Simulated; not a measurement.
# Ag2F: further runs on a relaxed guess, part 3 of 4

The task, for Ag2F: compute bands, density of states and charges, tighten the relaxation, compute its phonons and measure the bulk modulus from energies at several volumes.

DFT PBE, scalar-relativistic, plane waves, PAW.

## 8. Diagnosis

The run ended at the input check. It says: «line 18 column 13: invalid u64»

In the input, scf.max_iter is 2.5. A value is not one that its key takes.

The cure: delete scf.max_iter (the default then holds).

## 9. The cell scaled to 1.03 of its volume

Contents of input.yaml:

```yaml
crystal:
  lattice:
    - [3.0125334489, 0.0, 0.0]
    - [0.0, 3.0125334489, 0.0]
    - [0.0, 0.0, 5.6916889767]
  atoms:
    - { symbol: Ag, position: [0.5, 0.0, 0.674389009] }
    - { symbol: Ag, position: [0.0, 0.5, 0.325610991] }
    - { symbol: F, position: [0.0, 0.0, 0.0] }
basis:
  ecutwfc: 420
kpoints:
  mp_grid: { grid: [16, 16, 8] }
hamiltonian:
  xc: pbe
scf:
  occupations: { method: gaussian, width: 0.1 }
output:
  forces: true
  stress: true
  eigenvalues: true
relax:
  adjacent_minimum: "off"
  f_tol: 0.01
  max_steps: 30
  cell: { stress_tol: 0.1, fix: [volume] }
```

Run with:

```bash
> dft run input.yaml --threads 1 --pin off --max-ram 2048MiB --backend cpu --events-out ev --progress --plain --runs-dir out
```

The program printed:

```text
Warning: RAYON_NUM_THREADS=1 ignored (pool sized by the plan → 1); use --threads N
Engine: dft, x86_64-unknown-linux-gnu
Pseudopotentials: kind: paw
Pseudopotential: Ag, paw, valence charge 19, recommended cutoff 420 eV (normal), Ag.paw
Pseudopotential: F, paw, valence charge 7, recommended cutoff 420 eV (normal), F.paw
Functional definition: PBE
  parameter kappa = 0.804
  parameter beta = 0.06672455060314922
  exchange = pbe_x(kappa = kappa, mu = beta*pi^2/3)
  correlation = pbe_c(beta = beta)
Crystal: 3 atoms, lattice volume = 51.654 Å³
Basis set: ecut = 420 eV, 1003 PW (Γ), exchange–correlation on 48×48×80 points (8 copies of the dense FFT grid, shifted against one another)
Bands: 27, of which v1, the nominal top of the filled ones, is band 23 counted from 1 (22 counted from 0)
Symmetry: 8 space group operations
Space group: P-4m2 (ITA 115), of the structure as read, at distance tolerance 3.7e-5 Å
k-points: 225 of 2048 (time reversal used)
Non-local potential: Ag, projectors of the file, l = 0: 3, l = 1: 2, l = 2: 2, l = 3: 1
Non-local potential: F, projectors of the file, l = 0: 2, l = 1: 2, l = 2: 1
PAW form: soft (Blöchl's): semilocal exchange-correlation on the pseudo side does not see the compensation charge
PAW one-centre angular grid: Ag, 590 points (default); XC on 64 Gauss nodes
PAW one-centre angular grid: F, 110 points (default); XC on 64 Gauss nodes
Initial density: superposition of atomic densities (neutral atoms: chi_scale 0, normalization atom), corrected by the library's trained network
Initial wavefunctions: pseudopotential atomic-orbital guess
Functional: x = pbe(κ = 0.804, μ = 0.2195149727645171), c = pbe(β = 0.06672455060314922)
SCF iter   1: F=—  HF=-15988.656928 eV  |F-HF|=—  |Δ(HF+E_count)|=         —  Δρ=1.76e-3  dr2=7.07e-4  ethr=1.77e-3  ⟨swp⟩=5.3  Hψ=21679  notcnv=0
preconditioner: auto → LDOS  [metal: Δε(μ)=0.037 eV  Ē_g=11.164 eV  σ=0.100 eV  W_gap=0.20  n_scr=16 (ndim 8)  ℏωp=27.8 eV  f_vac=0.093  D(μ)=0.47/eV (n_scr^D=2)  β→1.0]
SCF iter   2: F=—  HF=-15988.658439 eV  |F-HF|=—  |Δ(HF+E_count)|=   1.51e-3  Δρ=9.61e-4  dr2=3.62e-4  ethr=1.57e-6  ⟨swp⟩=2.1  Hψ=12958  notcnv=0
SCF iter   3: F=—  HF=-15988.658369 eV  |F-HF|=—  |Δ(HF+E_count)|=   6.98e-5  Δρ=5.78e-4  dr2=1.40e-4  ethr=8.05e-7  ⟨swp⟩=2.0  Hψ=11044  notcnv=0
SCF iter   4: F=—  HF=-15988.658334 eV  |F-HF|=—  |Δ(HF+E_count)|=   3.55e-5  Δρ=1.73e-4  dr2=1.17e-5  ethr=3.12e-7  ⟨swp⟩=2.4  Hψ=9735  notcnv=0
SCF iter   5: F=—  HF=-15988.658336 eV  |F-HF|=—  |Δ(HF+E_count)|=   2.54e-6  Δρ=3.50e-5  dr2=5.89e-7  ethr=2.60e-8  ⟨swp⟩=2.1  Hψ=8859  notcnv=0
SCF iter   6: F=-15988.658336 eV  HF=-15988.658336 eV  |F-HF|=6.88e-9  |Δ(HF+E_count)|=   1.08e-7  Δρ=6.16e-6  dr2=1.39e-8  ethr=2.22e-10  ⟨swp⟩=4.2  Hψ=25058  notcnv=0
SCF 1 converged in 6 iterations: F = -15988.658336 eV  dr2 = 1.39e-8
relax step   1: F+E_penalty+E_count = -15988.65833601 eV  Δ(F+E_penalty+E_count) = +0.000e0 eV  max|allowed force component| = 1.105e-2 eV/Å  Δτ_max = 0.0000 Å  P = -2.079 GPa  Ω = 51.654 Å³  fix = [volume]  reactions: volume -2.079 GPa  (6 SCF iters, dr2 threshold 1.00e-7 eV, accepted)
Initial density: handed on by an earlier stage of this run
Initial wavefunctions: those handed on with the density
iter 1 solved again at ethr=5.17e-7 eV; its pass at ethr=3.10e-3 eV (dr2=2.32e-4 eV) is discarded
SCF iter   1: F=—  HF=-15988.659756 eV  |F-HF|=—  |Δ(HF+E_count)|=         —  Δρ=6.60e-4  dr2=2.03e-4  ethr=5.17e-7  ⟨swp⟩=2.2  Hψ=32581  notcnv=0
preconditioner: auto → LDOS  [metal: Δε(μ)=0.034 eV  Ē_g=11.176 eV  σ=0.100 eV  W_gap=0.19  n_scr=16 (ndim 8)  ℏωp=27.8 eV  f_vac=0.093  D(μ)=0.47/eV (n_scr^D=2)  β→1.0]
SCF iter   2: F=—  HF=-15988.659769 eV  |F-HF|=—  |Δ(HF+E_count)|=   1.29e-5  Δρ=5.59e-4  dr2=2.07e-4  ethr=4.51e-7  ⟨swp⟩=2.0  Hψ=9340  notcnv=0
SCF iter   3: F=—  HF=-15988.659708 eV  |F-HF|=—  |Δ(HF+E_count)|=   6.13e-5  Δρ=1.79e-4  dr2=1.35e-5  ethr=4.51e-7  ⟨swp⟩=2.0  Hψ=9337  notcnv=0
SCF iter   4: F=—  HF=-15988.659704 eV  |F-HF|=—  |Δ(HF+E_count)|=   3.77e-6  Δρ=2.73e-5  dr2=3.35e-7  ethr=2.99e-8  ⟨swp⟩=2.0  Hψ=9326  notcnv=0
SCF iter   5: F=-15988.659704 eV  HF=-15988.659704 eV  |F-HF|=3.63e-8  |Δ(HF+E_count)|=   8.25e-8  Δρ=1.10e-5  dr2=4.75e-8  ethr=6.67e-10  ⟨swp⟩=5.0  Hψ=23989  notcnv=0
SCF 2 converged in 5 iterations: F = -15988.659704 eV  dr2 = 4.75e-8
relax step   2: F+E_penalty+E_count = -15988.65970380 eV  Δ(F+E_penalty+E_count) = -1.368e-3 eV  max|allowed force component| = 1.102e-2 eV/Å  Δτ_max = 0.0035 Å  P = -1.842 GPa  Ω = 51.654 Å³  energy of the carried Pulay correction = -1.520e-17 eV  fix = [volume]  reactions: volume -1.842 GPa  (5 SCF iters, dr2 threshold 3.00e-7 eV, accepted)
iter 1 solved again at ethr=7.12e-8 eV; its pass at ethr=3.10e-3 eV (dr2=3.21e-5 eV) is discarded
SCF iter   1: F=—  HF=-15988.659772 eV  |F-HF|=—  |Δ(HF+E_count)|=         —  Δρ=2.33e-4  dr2=2.00e-5  ethr=7.12e-8  ⟨swp⟩=2.7  Hψ=27995  notcnv=0
preconditioner: auto → LDOS  [metal: Δε(μ)=0.035 eV  Ē_g=11.178 eV  σ=0.100 eV  W_gap=0.19  n_scr=16 (ndim 8)  ℏωp=27.8 eV  f_vac=0.093  D(μ)=0.47/eV (n_scr^D=2)  β→1.0]
SCF iter   2: F=—  HF=-15988.659772 eV  |F-HF|=—  |Δ(HF+E_count)|=   1.03e-7  Δρ=2.26e-4  dr2=2.45e-5  ethr=4.45e-8  ⟨swp⟩=2.0  Hψ=10688  notcnv=0
SCF iter   3: F=—  HF=-15988.659766 eV  |F-HF|=—  |Δ(HF+E_count)|=   6.58e-6  Δρ=7.44e-5  dr2=2.48e-6  ethr=4.45e-8  ⟨swp⟩=2.0  Hψ=10433  notcnv=0
SCF iter   4: F=—  HF=-15988.659765 eV  |F-HF|=—  |Δ(HF+E_count)|=   7.09e-7  Δρ=1.19e-5  dr2=6.48e-8  ethr=5.51e-9  ⟨swp⟩=2.0  Hψ=8685  notcnv=0
SCF iter   5: F=-15988.659765 eV  HF=-15988.659765 eV  |F-HF|=9.46e-11  |Δ(HF+E_count)|=   1.37e-8  Δρ=1.40e-6  dr2=5.65e-10  ethr=1.18e-10  ⟨swp⟩=4.0  Hψ=20048  notcnv=0
SCF 3 converged in 5 iterations: F = -15988.659765 eV  dr2 = 5.65e-10
relax step   3: F+E_penalty+E_count = -15988.65976511 eV  Δ(F+E_penalty+E_count) = -6.131e-5 eV  max|allowed force component| = 1.094e-2 eV/Å  Δτ_max = 0.0012 Å  P = -1.774 GPa  Ω = 51.654 Å³  fix = [volume]  reactions: volume -1.774 GPa  (5 SCF iters, dr2 threshold 5.30e-8 eV, accepted)
iter 1 solved again at ethr=2.22e-8 eV; its pass at ethr=3.10e-3 eV (dr2=9.98e-6 eV) is discarded
SCF iter   1: F=—  HF=-15988.659780 eV  |F-HF|=—  |Δ(HF+E_count)|=         —  Δρ=1.41e-4  dr2=1.15e-5  ethr=2.22e-8  ⟨swp⟩=3.0  Hψ=27110  notcnv=0
preconditioner: auto → LDOS  [metal: Δε(μ)=0.034 eV  Ē_g=11.178 eV  σ=0.100 eV  W_gap=0.19  n_scr=16 (ndim 8)  ℏωp=27.8 eV  f_vac=0.094  D(μ)=0.47/eV (n_scr^D=2)  β→1.0]
SCF iter   2: F=—  HF=-15988.659780 eV  |F-HF|=—  |Δ(HF+E_count)|=   3.06e-8  Δρ=1.75e-4  dr2=2.06e-5  ethr=2.22e-8  ⟨swp⟩=2.0  Hψ=10647  notcnv=0
SCF iter   3: F=—  HF=-15988.659774 eV  |F-HF|=—  |Δ(HF+E_count)|=   6.06e-6  Δρ=3.17e-5  dr2=3.59e-7  ethr=2.22e-8  ⟨swp⟩=2.1  Hψ=9683  notcnv=0
SCF iter   4: F=—  HF=-15988.659776 eV  |F-HF|=—  |Δ(HF+E_count)|=   1.29e-6  Δρ=8.10e-6  dr2=2.99e-8  ethr=7.98e-10  ⟨swp⟩=2.0  Hψ=10679  notcnv=0
SCF iter   5: F=-15988.659776 eV  HF=-15988.659776 eV  |F-HF|=4.33e-10  |Δ(HF+E_count)|=   9.34e-9  Δρ=1.64e-6  dr2=8.64e-10  ethr=1.66e-11  ⟨swp⟩=4.0  Hψ=20140  notcnv=0
SCF 4 converged in 5 iterations: F = -15988.659776 eV  dr2 = 8.64e-10
relax step   4: F+E_penalty+E_count = -15988.65977559 eV  Δ(F+E_penalty+E_count) = -1.048e-5 eV  max|allowed force component| = 1.934e-3 eV/Å  Δτ_max = 0.0013 Å  P = -1.772 GPa  Ω = 51.654 Å³  fix = [volume]  reactions: volume -1.772 GPa  (5 SCF iters, dr2 threshold 7.49e-9 eV, accepted)
Initial wavefunctions: pseudopotential atomic-orbital guess (no wavefunctions were taken with the density)
iter 1 solved again at ethr=8.47e-9 eV; its pass at ethr=3.10e-3 eV (dr2=3.81e-6 eV) is discarded
SCF iter   1: F=—  HF=-15988.659937 eV  |F-HF|=—  |Δ(HF+E_count)|=         —  Δρ=5.71e-5  dr2=2.18e-7  ethr=8.47e-9  ⟨swp⟩=3.7  Hψ=38882  notcnv=0
SCF iter   2: F=—  HF=-15988.659935 eV  |F-HF|=—  |Δ(HF+E_count)|=   1.88e-6  Δρ=6.57e-6  dr2=1.59e-8  ethr=4.85e-10  ⟨swp⟩=2.0  Hψ=9335  notcnv=0
SCF iter   3: F=—  HF=-15988.659935 eV  |F-HF|=—  |Δ(HF+E_count)|=   1.99e-9  Δρ=3.64e-6  dr2=5.33e-9  ethr=3.54e-11  ⟨swp⟩=2.0  Hψ=10412  notcnv=0
SCF iter   4: F=—  HF=-15988.659935 eV  |F-HF|=—  |Δ(HF+E_count)|=   1.21e-9  Δρ=8.99e-7  dr2=3.41e-10  ethr=1.18e-11  ⟨swp⟩=2.3  Hψ=10218  notcnv=0
SCF iter   5: F=-15988.659935 eV  HF=-15988.659935 eV  |F-HF|=3.64e-12  |Δ(HF+E_count)|=  5.09e-11  Δρ=1.49e-7  dr2=5.98e-12  ethr=1.00e-12  ⟨swp⟩=4.0  Hψ=20217  notcnv=0
SCF 5 converged in 5 iterations: F = -15988.659935 eV  dr2 = 5.98e-12
relax step   5: F+E_penalty+E_count = -15988.65993479 eV  Δ(F+E_penalty+E_count) = -1.592e-4 eV  max|allowed force component| = 1.898e-3 eV/Å  Δτ_max = 0.0000 Å  P = -1.767 GPa  Ω = 51.654 Å³  fix = [volume]  reactions: volume -1.767 GPa  stress off target by 4.58e-2 GPa on what of the cell is left free  SCF on the basis re-selected at this cell (its energy is not comparable with the rows above)  (5 SCF iters)
basis re-selected at this cell: Δ(F+E_penalty+E_count) = -1.592e-4 eV, ΔP = +0.005 GPa vs the last step (what re-selecting the basis moved, of the pressure what is left beyond the Pulay correction that the steps carried, after the strain that the cell walked since its last selection, with what the two solves' SCF thresholds leave and, on support functions, any second-order correction that the steps lacked; it is no measure of the basis error at this ecutwfc). This SCF's stress stands 4.58e-2 GPa from its target on what of the cell is left free (relax.cell.stress_tol is 1.00e-1 GPa) and its largest allowed force component is 1.90e-3 eV/Å (relax.f_tol is 1.00e-2 eV/Å): within both
SCF converged after 5 iterations
Free energy (F): -15988.659935 eV
Harris-Foulkes:  -15988.659935 eV  (|F-HF|=3.64e-12)
Internal energy: -15988.657596 eV  (E = F + TS)
E sigma→0 (E₀):  -15988.658765 eV
Entropy (-TS):   -0.002339 eV (-0.780 meV/atom)
Fermi energy:    10.679178 eV
--- Per-component energies (eV) ---
  E_band       = -669.328981
  E_kinetic    = 1258.845345
  E_local      = -5977.006239  (includes V_loc(G=0)·N_el)
  E_nonlocal   = 237.161646
  E_hartree    = 2636.308532
  E_xc         = -446.721237
  E_vxc        = -568.142235  (∫ρ·V_xc dr)
  E_paw        = -8006.931407  (= ΣΔE_a)
  E_vpaw       = -892.807213  (= ΣTr[D̂ρ^β])
  E_aug_tail   = 0.002665  (compensation charges beyond the density's cutoff)
  E_ewald      = -5690.316902
  E_smearing   = -0.002339  (= −TS)
  E_closure    = 0.000000  (closes the sum)
  Σ components = -15988.659935   (vs F -15988.659935, Δ=0.00e0)
--- Forces (eV/Å), atoms counted from 1 ---
  atom   1  Ag     0.00000000     0.00000000     0.00189793
  atom   2  Ag    -0.00000000     0.00000000    -0.00189793
  atom   3  F      0.00000000     0.00000000    -0.00000000
  max |Σ_I F_I| component: 1.01e-16 eV/Å
--- Stress (GPa, compression-positive) ---
       -1.743703       0.000000      -0.000000
        0.000000      -1.743703       0.000000
       -0.000000      -0.000000      -1.812344
  P = ⅓ Tr σ = -1.7666 GPa (-17.666 kbar)
--- Band table (eV; the first three rows and the last of 225) ---
  k-point 0: bands = ["-80.1853", "-80.1744", "-43.7099", "-43.7099", "-43.6592", "-43.6495", "-43.6495", "-43.5914", "-11.4746", "5.2923", "5.6847", "6.0166", "6.2110", "6.6419", "6.6419", "7.3728", "7.8507", "7.9469", "8.1512", "8.1512", "8.3496", "8.7316", "8.7316", "14.7376", "15.1601", "23.1171", "23.1171"]
  k-point 1: bands = ["-80.1853", "-80.1744", "-43.7099", "-43.7099", "-43.6591", "-43.6495", "-43.6495", "-43.5915", "-11.4741", "5.0794", "5.7719", "6.0345", "6.3575", "6.6694", "6.6694", "7.3825", "7.8512", "7.9885", "8.0223", "8.0223", "8.3489", "8.8391", "8.8391", "13.7734", "16.2112", "23.0846", "23.0846"]
  k-point 2: bands = ["-80.1853", "-80.1744", "-43.7099", "-43.7099", "-43.6588", "-43.6495", "-43.6495", "-43.5917", "-11.4731", "4.7875", "5.8295", "6.0551", "6.6302", "6.7473", "6.7473", "7.4145", "7.7812", "7.7812", "7.8526", "8.1459", "8.3474", "9.0167", "9.0167", "12.7587", "17.4917", "23.0071", "23.0071"]
  k-point 224: bands = ["-80.1742", "-80.1742", "-43.7736", "-43.7254", "-43.7241", "-43.6759", "-43.6169", "-43.6169", "-11.2211", "5.2291", "6.0301", "6.0301", "6.2872", "6.3533", "6.3533", "7.8498", "7.8878", "8.3373", "8.5772", "8.5772", "8.8505", "8.8505", "14.8048", "16.4720", "17.8481", "17.8481", "17.8833"]
--- Relaxed structure (4 steps of the walk, 4 accepted, 1 SCFs on fresh bases) ---
  F+E_penalty+E_count = -15988.65993479 eV   max|allowed force component| = 1.898e-3 eV/Å   (the final SCF, on the basis selected at the relaxed cell)
  cell:  # Å, volume = 51.6541 Å³
    - [3.0273542476470094, 0.0, 7.0105147164908805e-34]
    - [0.0, 3.0273542476470094, 0.0]
    - [1.324522034681939e-33, 0.0, 5.63609661206825]
  atoms:
    - { symbol: Ag, position: [0.5, 0.0, 0.6737608831773289] }
    - { symbol: Ag, position: [-1.278611492324158e-34, 0.5, 0.32623911682267104] }
    - { symbol: F, position: [-1.0228891938593265e-33, 0.0, 2.5398487207666944e-20] }
```

Wall time 1.8 min (1 thread of Intel Xeon Platinum 8375C at 2.90GHz (Ice Lake), shared host); peak memory 0.61 GiB.

The steps of the relaxation:

```
step  E - E(step 1) (eV/cell)  largest force component (eV/Å)  pressure (GPa)  volume (Å³)
   1                   0.0000                          0.0110           -2.08        51.65
   2                  -0.0014                          0.0110           -1.84        51.65
   3                  -0.0014                          0.0109           -1.77        51.65
   4                  -0.0014                          0.0019           -1.77        51.65
   5                  -0.0016                          0.0019           -1.77        51.65
```

Step 1 is the start. Step 5 repeats the geometry before it on a plane-wave basis chosen anew for that cell, so its energy need not be comparable with the rows above.

|  | before | after | change |
| --- | --- | --- | --- |
| a (Å) | 3.013 | 3.027 | +0.5 % |
| b (Å) | 3.013 | 3.027 | +0.5 % |
| c (Å) | 5.692 | 5.636 | -1.0 % |
| volume (Å³/atom) | 17.22 | 17.22 | 0.0 % |
| shortest distance (Å) | 2.388 | 2.382 | -0.3 % |
| space group (0.01 Å) | P-4m2 | P-4m2 | same |

The run keeps the 8 symmetry operations of the start, so it could not have lowered the symmetry.

(Continued in part 4 of 4.)
